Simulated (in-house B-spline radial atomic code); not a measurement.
**Ar⁺: ionisation energy by several methods**

How far do functionals differ on the ionisation energy of Ar⁺? Each run solves Ar⁺ and then the next ion ([Ne] 3s2 3p4).

Program: in-house B-spline radial atomic code version 1. Level of theory: non-relativistic, several functionals, spin-polarised, exact exchange averaged over the configuration; spherical all-electron atom at the radial basis limit. These are calculated values, not measurements, unless marked.

## Step 1: What is computed

| Property | Result |
| --- | --- |
| element | argon (Z = 18) |
| charge | +1 |
| electrons | 17 |
| configuration | [Ne] 3s2 3p5 |
| nucleus | point |

Outer shells as boxes (Hund's rule):

[Ne] 3s2 3p5
```
[Ne] core
3s [↑↓]
3p [↑↓][↑↓][↑ ]
```

Where spins are not typed, each open shell is filled with up spins first.

## Step 2: PBE0, a global hybrid

Input settings:

```ini
Z = 18
electrons = 17.0
configuration = [Ne] 3s2 3p5
hamiltonian = nr
method = pbe0
spin_polarised = True
exact_exchange = averaged over the configuration
```

Launch:

```console
> python run_scf.py task.json out
```

One command runs all members of the session, one after another, from task.json.

## Step 3: LC-ωPBE, a range-separated hybrid

Settings: those of step 2 with these lines changed.

```diff
@@ -4,3 +4,3 @@
 hamiltonian = nr
-method = pbe0
+method = lc_wpbe
 spin_polarised = True
```

## Step 4: B97-1, a global hybrid

Settings: those of step 3 with these lines changed.

```diff
@@ -4,3 +4,3 @@
 hamiltonian = nr
-method = lc_wpbe
+method = b97_1
 spin_polarised = True
```

## Step 5: r2SCAN0, a global hybrid

Settings: those of step 4 with these lines changed.

```diff
@@ -4,3 +4,3 @@
 hamiltonian = nr
-method = b97_1
+method = r2scan0
 spin_polarised = True
```

## Step 6: B3LYP, a global hybrid

Settings: those of step 5 with these lines changed.

```diff
@@ -4,3 +4,3 @@
 hamiltonian = nr
-method = r2scan0
+method = b3lyp
 spin_polarised = True
```

Before running: The tabulated ionisation energy is 27.6297 ± 0.00012 eV (measured; NIST Atomic Spectra Database). What does each method give, and which comes nearest?

**Answer**, as computed:

| method | rung | total energy (hartree) | ΔSCF (eV) | −ε highest (eV) | ΔSCF less tabulated (eV) |
| --- | --- | --- | --- | --- | --- |
| PBE0 | global hybrid | -526.8070 | 27.687 | 23.335 (3p down) | +0.057 |
| B97-1 | global hybrid | -526.9202 | 27.690 | 23.020 (3p down) | +0.060 |
| r2SCAN0 | global hybrid | -526.9262 | 27.727 | 23.484 (3p down) | +0.097 |
| B3LYP | global hybrid | -526.9853 | 27.761 | 23.023 (3p down) | +0.131 |
| LC-ωPBE | range-separated hybrid | -526.8379 | 27.834 | 26.474 (3p down) | +0.204 |

**Reading.** Against the tabulated ionisation energy, 27.6297 ± 0.00012 eV (measured; NIST Atomic Spectra Database), the best here is PBE0 (+0.057 eV) and the worst LC-ωPBE (+0.204 eV, or 0.74 %). These runs lack relativity altogether, which can outweigh the gaps between the methods, so the nearest may be so by luck. Open shells are averaged (over orientations, and over spins where the run is restricted), while tables refer to the lowest levels.

**Sources of the measured values.**

From NIST Atomic Spectra Database: ionisation energy of Ar⁺ 27.6297 eV.

Run times: 5 timed runs behind this took 0.13 to 0.31 s of wall time each (median 0.19 s), on one thread (processor not recorded).
